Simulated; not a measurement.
# GeH2 (triplet): one geometry, many settings at distance Ge1–H2 = 1.540 Å

What do other methods and options give for GeH2 (triplet) at this geometry, and how long do they take?

Program: an electronic-structure code, Gaussian basis. Level of theory: the settings change from run to run. These are calculated values, not measurements.

21 further runs of the same task are left out: 17 that didn't finish, 4 set aside as unsound or not needed.

## 1. The system

The geometry derives from a PBE0/def2-TZVP stationary point (not a proven minimum). One bond is set to the value named and the two fragments are kept rigid. No spin-orbit coupling is included. The filled d shell of Ge may be among the frozen orbitals whatever the setting's name suggests; the logs give the count.

3 atoms, charge 0, spin multiplicity 3.

Atoms are counted from 1 here; the program's logs count them from 0.

Bond lengths: Ge1–H2 1.541 Å, Ge1–H3 1.541 Å. Angles: H2–Ge1–H3 120.0°.

## 2. CISD/aug-cc-pVDZ

File in.yaml:

```yaml
crystal:
  periodic: [false, false, false]
  atoms:
    - {symbol: Ge, position_ang: [0.000000, -0.020787, 0.000000]}
    - {symbol: H, position_ang: [0.000000, 0.749032, -1.334401]}
    - {symbol: H, position_ang: [0.000000, 0.749032, 1.334401]}
basis:
  gaussian: {orbitals: aug-cc-pVDZ, fitting: {mean_field: def2-universal-jkfit}}
magnetization: {spin_polarized: false, initial_magnetization: 2}
correlation: {active_space: {ras: {orbitals: [2, 2, 36], electrons: 6, max_holes: 2, max_particles: 2}, fixed_orbitals: true}}
```

Run with:

```
$ dft run in.yaml --threads 1 --pin off --events-out ev --progress --plain --max-ram 2393MiB
```

Log:

```text
Functional definition: HF
  name "HF"
  cite "Fock, Z. Phys. 61, 126 (1930) doi:10.1007/BF01340294"
  parent pbe
  exchange = exact_x
  correlation = 0
302 factors; integrals over basis functions are off by at most 3.9e-1 eV
mean field evaluation 1: about -56501.7837 eV, gradient 7.1e0 eV
mean field evaluation 2: about -56502.3841 eV, gradient 2.6e0 eV
mean field evaluation 4: about -56502.4784 eV, gradient 2.0e-1 eV
mean field -56502.47912936 eV, -2076.4278092480 hartree, gradient 8.2e-7 eV, S^2 2.000000; 0 other end points of the search recorded, 0 dependent functions left out
reference -56502.47912936 eV, -2076.4278092480 hartree; 18, 16 occupied and 36, 38 virtual orbitals, 302 factors
state -56505.03528219 eV, -2076.5217461319 hartree
Total energy: -56505.03528219 eV, -2076.5217461319 hartree
```

It took 0.93 s on 1 thread of Arm Neoverse V1, shared host.

From the report: 13,216 determinants.

## 3. CISD/STO-3G

File in.yaml:

```yaml
crystal:
  periodic: [false, false, false]
  atoms:
    - {symbol: Ge, position_ang: [0.000000, -0.020787, 0.000000]}
    - {symbol: H, position_ang: [0.000000, 0.749032, -1.334401]}
    - {symbol: H, position_ang: [0.000000, 0.749032, 1.334401]}
basis:
  gaussian: {orbitals: STO-3G}
magnetization: {spin_polarized: false, initial_magnetization: 2}
hamiltonian: {pseudopotentials: {relativity: scalar}}
correlation: {active_space: {ras: {orbitals: [2, 2, 2], electrons: 6, max_holes: 2, max_particles: 2}, fixed_orbitals: true}}
scf: {lower_state_search: off}
```

Launched as before.

Log:

```text
Functional definition: HF
  name "HF"
  cite "Fock, Z. Phys. 61, 126 (1930) doi:10.1007/BF01340294"
  parent pbe
  exchange = exact_x
  correlation = 0
these checks for a lower state are left out or cut short: stability, starts, cluster_reference, orbital_swaps, neighbouring_geometries, increment
200 factors; integrals over basis functions are off by at most 9.6e-6 eV
mean field evaluation 1: about -56316.7326 eV, gradient 5.2e0 eV
mean field evaluation 2: about -56316.7360 eV, gradient 5.2e0 eV
mean field evaluation 4: about -56317.1304 eV, gradient 2.1e-1 eV
mean field evaluation 8: about -56317.1303 eV, gradient 5.9e-7 eV
mean field -56317.13025892 eV, -2069.6163638933 hartree, gradient 7.9e-7 eV, S^2 2.000000; 0 other end points of the search recorded, 0 dependent functions left out
reference -56317.13025892 eV, -2069.6163638933 hartree; 18, 16 occupied and 2, 4 virtual orbitals, 200 factors
state -56317.61323894 eV, -2069.6341130816 hartree
Total energy: -56317.61323894 eV, -2069.6341130816 hartree
Relativity: scalar
Checks for a lower state left out: stability, starts, cluster_reference, orbital_swaps, neighbouring_geometries, increment
```

Run time: 0.09 s. Hardware: 1 thread of Arm Neoverse V1, shared host.

From the report: 66 determinants.

## 4. CASSCF(6,4)/cc-pVDZ

File in.yaml:

```yaml
crystal:
  periodic: [false, false, false]
  atoms:
    - {symbol: Ge, position_ang: [0.000000, -0.020787, 0.000000]}
    - {symbol: H, position_ang: [0.000000, 0.749032, -1.334401]}
    - {symbol: H, position_ang: [0.000000, 0.749032, 1.334401]}
basis:
  gaussian: {orbitals: cc-pVDZ}
magnetization: {spin_polarized: false, initial_magnetization: 2}
correlation: {active_space: {window: {electrons: 6, orbitals: 4}}}
accuracy: high
output: {forces: true}
```

The command is unchanged.

Log, cut to the lines that bear on the results:

```text
Functional definition: HF
  name "HF"
  cite "Fock, Z. Phys. 61, 126 (1930) doi:10.1007/BF01340294"
  parent pbe
[...]
721 factors; integrals over basis functions are off by at most 4.4e-9 eV
[...]
mean field -56502.45341926 eV, -2076.4268644195 hartree, gradient 2.4e-8 eV, S^2 2.000000; 0 other end points of the search recorded, 0 dependent functions left out
reference -56502.45341926 eV, -2076.4268644195 hartree; 18, 16 occupied and 19, 21 virtual orbitals, 721 factors
state -56502.45374283 eV, -2076.4268763104 hartree
[...]
Total energy: -56502.45374283 eV, -2076.4268763104 hartree
Atom 0 at     0.000000    -0.020787     0.000000 Å, force    -0.000000     0.098417     0.000000 eV/Å
Atom 1 at     0.000000     0.749032    -1.334401 Å, force    -0.000000    -0.049209     0.180503 eV/Å
Atom 2 at     0.000000     0.749032     1.334401 Å, force     0.000000    -0.049209    -0.180503 eV/Å
Dipole moment:    -0.000000    -0.035956    -0.000000 e Å
```

Wall time 3.4 s (1 thread of Arm Neoverse V1, shared host).

From the report: 16 determinants; active occupations 2.00, 2.00, 1.00, 1.00.

## 5. BCCD/aug-cc-pVDZ

File in.yaml:

```yaml
crystal:
  periodic: [false, false, false]
  atoms:
    - {symbol: Ge, position_ang: [0.000000, -0.020787, 0.000000]}
    - {symbol: H, position_ang: [0.000000, 0.749032, -1.334401]}
    - {symbol: H, position_ang: [0.000000, 0.749032, 1.334401]}
basis:
  gaussian: {orbitals: aug-cc-pVDZ}
magnetization: {spin_polarized: true, initial_magnetization: 2}
hamiltonian: {xc: {name: PBE}}
correlation: {method: bccd, electrons: outside_noble_gas}
```

Launched as before.

Log, cut to the lines that bear on the results:

```text
Functional definition: PBE
  name "PBE"
  cite "Perdew, Burke & Ernzerhof, Phys. Rev. Lett. 77, 3865 (1996) doi:10.1103/PhysRevLett.77.3865"
  parent pbe
[...]
576 factors; integrals over basis functions are off by at most 6.6e-4 eV
[...]
mean field -56538.54632998 eV, -2077.7532544237 hartree, gradient 2.6e-6 eV, S^2 2.001677; 0 other end points of the search recorded, 0 dependent functions left out
14 core orbitals not correlated: weight in the atoms' cores, before any rotation towards them, 0.999 or more for the frozen orbitals, at most 0.000 for the correlated occupied ones
reference -56501.96330085 eV, -2076.4088529000 hartree; 4, 2 occupied and 36, 38 virtual orbitals, 576 factors
second order -2.13911677 eV of doubles, -0.19676540 eV of singles
cycle   1  -2.73291909 eV  change   -4.0e-1 eV  update   4.6e-2
[...]
cycle   9  -2.86463233 eV  change    4.5e-6 eV  update   6.9e-6
Total energy: -56504.82793318 eV, -2076.5141261966 hartree
```

It took 2.3 s on 1 thread of Arm Neoverse V1, shared host.

From the report: ⟨S²⟩ of the determinant 2.002 (pure triplet: 2.00); correlation -2.8646 eV; largest double amplitude 0.03.

## 6. CCSD(T)/cc-pVDZ

File in.yaml:

```yaml
crystal:
  periodic: [false, false, false]
  atoms:
    - {symbol: Ge, position_ang: [0.000000, -0.020787, 0.000000]}
    - {symbol: H, position_ang: [0.000000, 0.749032, -1.334401]}
    - {symbol: H, position_ang: [0.000000, 0.749032, 1.334401]}
basis:
  gaussian: {orbitals: cc-pVDZ}
magnetization: {spin_polarized: true, initial_magnetization: 2}
hamiltonian: {xc: {name: r2SCAN}}
correlation: {method: ccsd_t, electrons: valence}
scf: {omitted_lower_state_checks: [cluster_reference]}
output: {forces: true}
```

Same command.

Log, cut to the lines that bear on the results:

```text
Functional definition: r2SCAN
  name "r2SCAN"
  cite "Furness, Kaplan, Ning, Perdew & Sun, J. Phys. Chem. Lett. 11, 8208 (2020) doi:10.1021/acs.jpclett.0c02405"
  cite "Furness, Kaplan, Ning, Perdew & Sun, J. Phys. Chem. Lett. 11, 9248 (2020) doi:10.1021/acs.jpclett.0c03077"
  parent r2scan
[...]
413 factors; integrals over basis functions are off by at most 1.2e-3 eV
[...]
mean field -56546.99875878 eV, -2078.0638754529 hartree, gradient 4.2e-6 eV, S^2 2.003389; 0 other end points of the search recorded, 0 dependent functions left out
9 core orbitals not correlated: weight in the atoms' cores, before any rotation towards them, 1.000 or more for the frozen orbitals, at most 0.000 for the correlated occupied ones
reference -56502.12290804 eV, -2076.4147183560 hartree; 9, 7 occupied and 19, 21 virtual orbitals, 413 factors
second order -2.60323983 eV of doubles, -0.29758562 eV of singles
cycle   1  -3.14068477 eV  change   -2.5e-1 eV  update   5.0e-2
[...]
cycle  10  -3.29974719 eV  change   -1.2e-6 eV  update   2.0e-6
perturbative correction -0.08761043 eV, -0.0032196240 hartree
[...]
Total energy: -56505.51026566 eV, -2076.5392014526 hartree
Atom 0 at     0.000000    -0.020787     0.000000 Å, force    -0.000000    -0.030877     0.000000 eV/Å
Atom 1 at     0.000000     0.749032    -1.334401 Å, force    -0.000000     0.015438     0.003653 eV/Å
Atom 2 at     0.000000     0.749032     1.334401 Å, force     0.000000     0.015438    -0.003653 eV/Å
Dipole moment:     0.000000    -0.007958     0.000000 e Å
Checks for a lower state left out: cluster_reference
```

Wall time 5.5 s (1 thread of Arm Neoverse V1, shared host).

From the report: ⟨S²⟩ of the determinant 2.003 (pure triplet: 2.00); correlation -3.3874 eV; T1 0.016; largest double amplitude 0.05. The orbitals are Kohn-Sham ones, so correlation energy and T1 don't compare with those on Hartree-Fock orbitals.

## 7. NEVPT4(SD)(4,5)/cc-pVDZ

File in.yaml:

```yaml
crystal:
  periodic: [false, false, false]
  atoms:
    - {symbol: Ge, position_ang: [0.000000, -0.020787, 0.000000]}
    - {symbol: H, position_ang: [0.000000, 0.749032, -1.334401]}
    - {symbol: H, position_ang: [0.000000, 0.749032, 1.334401]}
basis:
  gaussian: {orbitals: cc-pVDZ, point_charges: [{charge: 0.50, position_ang: [2.905, 0.610, 0.771]}]}
magnetization: {spin_polarized: false, initial_magnetization: 2}
correlation: {method: fic_nevpt4_sd, electrons: outside_noble_gas, active_space: {window: {electrons: 4, orbitals: 5}}}
```

Launched as before.

Log:

```text
Functional definition: HF
  name "HF"
  cite "Fock, Z. Phys. 61, 126 (1930) doi:10.1007/BF01340294"
  parent pbe
  exchange = exact_x
  correlation = 0
413 factors; integrals over basis functions are off by at most 1.2e-3 eV
mean field evaluation 1: about -56502.0203 eV, gradient 7.2e0 eV
mean field evaluation 2: about -56502.0214 eV, gradient 7.2e0 eV
mean field evaluation 4: about -56502.5828 eV, gradient 7.2e-1 eV
mean field evaluation 8: about -56502.5892 eV, gradient 4.9e-4 eV
mean field -56502.58915208 eV, -2076.4318525083 hartree, gradient 1.7e-6 eV, S^2 2.000000; 0 other end points of the search recorded, 0 dependent functions left out
reference -56502.58915208 eV, -2076.4318525083 hartree; 18, 16 occupied and 19, 21 virtual orbitals, 413 factors
state -56503.15438365 eV, -2076.4526243855 hartree
state -56503.15438365 eV, -2076.4526243855 hartree; corrected -56505.06023733 eV, -2076.5226632166 hartree
Total energy: -56505.06023733 eV, -2076.5226632166 hartree
```

It took 1.2 s on 1 thread of Arm Neoverse V1, shared host.

From the report: 100 determinants; active occupations 1.97, 1.00, 1.00, 0.02, 0.01.

## 8. MRCISD+Q(relaxed)(4,6)/def2-mTZVP

File in.yaml:

```yaml
crystal:
  periodic: [false, false, false]
  atoms:
    - {symbol: Ge, position_ang: [0.000000, -0.020787, 0.000000]}
    - {symbol: H, position_ang: [0.000000, 0.749032, -1.334401]}
    - {symbol: H, position_ang: [0.000000, 0.749032, 1.334401]}
basis:
  gaussian: {orbitals: def2-mTZVP}
magnetization: {spin_polarized: false, initial_magnetization: 2}
correlation: {method: fic_mrcisd_q_relaxed, electrons: outside_noble_gas, active_space: {window: {electrons: 4, orbitals: 6}, states: [{multiplicity: 3, weights: [1, 1]}]}}
```

Same command.

Log, cut to the lines that bear on the results:

```text
Functional definition: HF
  name "HF"
  cite "Fock, Z. Phys. 61, 126 (1930) doi:10.1007/BF01340294"
  parent pbe
[...]
632 factors; integrals over basis functions are off by at most 2.0e-7 eV
[...]
mean field -56503.14778753 eV, -2076.4523819826 hartree, gradient 1.8e-6 eV, S^2 2.000000; 0 other end points of the search recorded, 0 dependent functions left out
reference -56503.14778753 eV, -2076.4523819826 hartree; 18, 16 occupied and 24, 26 virtual orbitals, 632 factors
state -56503.66923434 eV, -2076.4715447993 hartree
state -56499.04377508 eV, -2076.3015623070 hartree
contracted CI cycle   1: correlation -0.00000000 eV, -0.0000000000 hartree, residual 8.99e0 eV
contracted CI cycle   2: correlation -1.52062617 eV, -0.0558819810 hartree, residual 2.07e0 eV
contracted CI cycle   3: correlation -1.61432533 eV, -0.0593253617 hartree, residual 7.21e-1 eV
[...]
contracted CI cycle   8: correlation -1.78876577 eV, -0.0657359296 hartree, residual 7.35e-2 eV
contracted CI cycle   9: correlation -1.78897113 eV, -0.0657434765 hartree, residual 5.60e-2 eV
contracted CI cycle  10: correlation -1.78906804 eV, -0.0657470376 hartree, residual 4.00e-2 eV
contracted CI cycle  11: correlation -1.78910398 eV, -0.0657483585 hartree, residual 2.34e-2 eV
contracted CI cycle  12: correlation -1.78911597 eV, -0.0657487991 hartree, residual 1.17e-2 eV
contracted CI cycle  13: correlation -1.78911943 eV, -0.0657489263 hartree, residual 6.11e-3 eV
contracted CI cycle  14: correlation -1.78912036 eV, -0.0657489606 hartree, residual 3.50e-3 eV
contracted CI cycle  15: correlation -1.78912065 eV, -0.0657489712 hartree, residual 1.99e-3 eV
contracted CI cycle  16: correlation -1.78912074 eV, -0.0657489746 hartree, residual 9.35e-4 eV
state -56499.04377508 eV, -2076.3015623070 hartree; corrected -56500.95588191 eV, -2076.3718309367 hartree
Total energy: -56503.16143934 eV, -2076.4528836774 hartree
```

Run time: 3 s. Hardware: 1 thread of Arm Neoverse V1, shared host.

From the report: 100 determinants; active occupations (of the averaged states) 1.95, 1.01, 0.52, 0.50, 0.02, 0.01.

## 9. NEVPT2(4,10)/cc-pVDZ

File in.yaml:

```yaml
crystal:
  periodic: [false, false, false]
  atoms:
    - {symbol: Ge, position_ang: [0.000000, -0.020787, 0.000000]}
    - {symbol: H, position_ang: [0.000000, 0.749032, -1.334401]}
    - {symbol: H, position_ang: [0.000000, 0.749032, 1.334401]}
basis:
  gaussian: {orbitals: cc-pVDZ}
magnetization: {spin_polarized: false, initial_magnetization: 2}
correlation: {method: sc_nevpt2, electrons: outside_noble_gas, active_space: {window: {electrons: 4, orbitals: 10}}}
output: {forces: true}
```

The command is unchanged.

Log, cut to the lines that bear on the results:

```text
Functional definition: HF
  name "HF"
  cite "Fock, Z. Phys. 61, 126 (1930) doi:10.1007/BF01340294"
  parent pbe
[...]
413 factors; integrals over basis functions are off by at most 1.2e-3 eV
[...]
mean field -56502.45335269 eV, -2076.4268619729 hartree, gradient 2.1e-6 eV, S^2 2.000000; 0 other end points of the search recorded, 0 dependent functions left out
reference -56502.45335269 eV, -2076.4268619729 hartree; 18, 16 occupied and 19, 21 virtual orbitals, 413 factors
state -56503.56113532 eV, -2076.4675722336 hartree
state -56503.56113532 eV, -2076.4675722336 hartree; corrected -56504.57472609 eV, -2076.5048210074 hartree
[...]
WARN: the results are in doubt because the forces break the atoms' symmetry
Total energy: -56504.57472609 eV, -2076.5048210074 hartree
Atom 0 at     0.000000    -0.020787     0.000000 Å, force     0.000000    -0.044696     0.247674 eV/Å
Atom 1 at     0.000000     0.749032    -1.334401 Å, force    -0.000000     0.093790    -0.100107 eV/Å
Atom 2 at     0.000000     0.749032     1.334401 Å, force    -0.000000    -0.049094    -0.147567 eV/Å
Dipole moment:     0.000000    -0.016468    -0.025790 e Å
In doubt: the forces break the atoms' symmetry
```

It took 7.5 s on 1 thread of Arm Neoverse V1, shared host.

From the report: 1,008 determinants; active occupations 1.96, 1.00, 1.00, 0.02, 0.01, 0.01, 0.01, 0.00, 0.00, 0.00. The program marks this result as in doubt; its last lines say why.

## 10. NEVPT2(2,8)/cc-pVDZ

Edit in.yaml of step 9 so:

```diff
@@ -9,3 +9,2 @@
 magnetization: {spin_polarized: false, initial_magnetization: 2}
-correlation: {method: sc_nevpt2, electrons: outside_noble_gas, active_space: {window: {electrons: 4, orbitals: 10}}}
-output: {forces: true}
+correlation: {method: sc_nevpt2, electrons: outside_noble_gas, active_space: {window: {electrons: 2, orbitals: 8}}}
```

The command is unchanged.

Log:

```text
Functional definition: HF
  name "HF"
  cite "Fock, Z. Phys. 61, 126 (1930) doi:10.1007/BF01340294"
  parent pbe
  exchange = exact_x
  correlation = 0
413 factors; integrals over basis functions are off by at most 1.2e-3 eV
mean field evaluation 1: about -56501.8763 eV, gradient 7.2e0 eV
mean field evaluation 2: about -56501.8775 eV, gradient 7.2e0 eV
mean field evaluation 4: about -56502.4477 eV, gradient 7.2e-1 eV
mean field evaluation 8: about -56502.4534 eV, gradient 6.7e-4 eV
mean field -56502.45335269 eV, -2076.4268619729 hartree, gradient 2.1e-6 eV, S^2 2.000000; 0 other end points of the search recorded, 0 dependent functions left out
reference -56502.45335269 eV, -2076.4268619729 hartree; 18, 16 occupied and 19, 21 virtual orbitals, 413 factors
state -56502.58689498 eV, -2076.4317695617 hartree
state -56502.58689498 eV, -2076.4317695617 hartree; corrected -56504.39839521 eV, -2076.4983409672 hartree
Total energy: -56504.39839521 eV, -2076.4983409672 hartree
```

It took 2 s on 1 thread of Arm Neoverse V1, shared host.

From the report: 20 determinants; active occupations 1.00, 1.00, 0.00, 0.00, 0.00, 0.00, 0.00, 0.00.

## 11. All runs side by side

Where basis and cores are those of an earlier FCI/cc-pVDZ run (-56505.0178 eV), and the state is the same kind, the miss against it is given. † marks a result that the program doubts.

```
                                                     level         correlated  functions  energy (eV)  from FCI (meV)    time
                                          CISD/aug-cc-pVDZ  outside noble gas         54  -56505.0353                  0.93 s
                              CISD/STO-3G (relativity set)  outside noble gas         20  -56317.6132                  0.09 s
                                       CASSCF(6,4)/cc-pVDZ                            37  -56502.4537          2564.1   3.4 s
                        BCCD/aug-cc-pVDZ (on PBE orbitals)  outside noble gas         54  -56504.8279                   2.3 s
                      CCSD(T)/cc-pVDZ (on r2SCAN orbitals)            valence         37  -56505.5103                   5.5 s
           NEVPT4(SD)(4,5)/cc-pVDZ (beside a point charge)  outside noble gas         37  -56505.0602                   1.2 s
MRCISD+Q(relaxed)(4,6)/def2-mTZVP (mean of several states)  outside noble gas         42  -56503.1614                     3 s
                                    NEVPT2(4,10)/cc-pVDZ †  outside noble gas         37  -56504.5747           443.1   7.5 s
                                       NEVPT2(2,8)/cc-pVDZ  outside noble gas         37  -56504.3984           619.4     2 s
```

## 12. Outcome

| quantity | value |
| --- | --- |
| runs | 9 |
| quickest | CISD/STO-3G (relativity set), 0.09 s |
| slowest | NEVPT2(4,10)/cc-pVDZ †, 7.5 s |

In words: Total energies in different bases, with other cores or another treatment of relativity can't be set against each other. NEVPT2(4,10)/cc-pVDZ † took 84 times as long as CISD/STO-3G (relativity set); the jobs differ in more than the method. Among the correlated runs with a miss given, it spans +443 to +619 meV. Hartree-Fock, CASSCF and CASCI lack dynamic correlation by design.
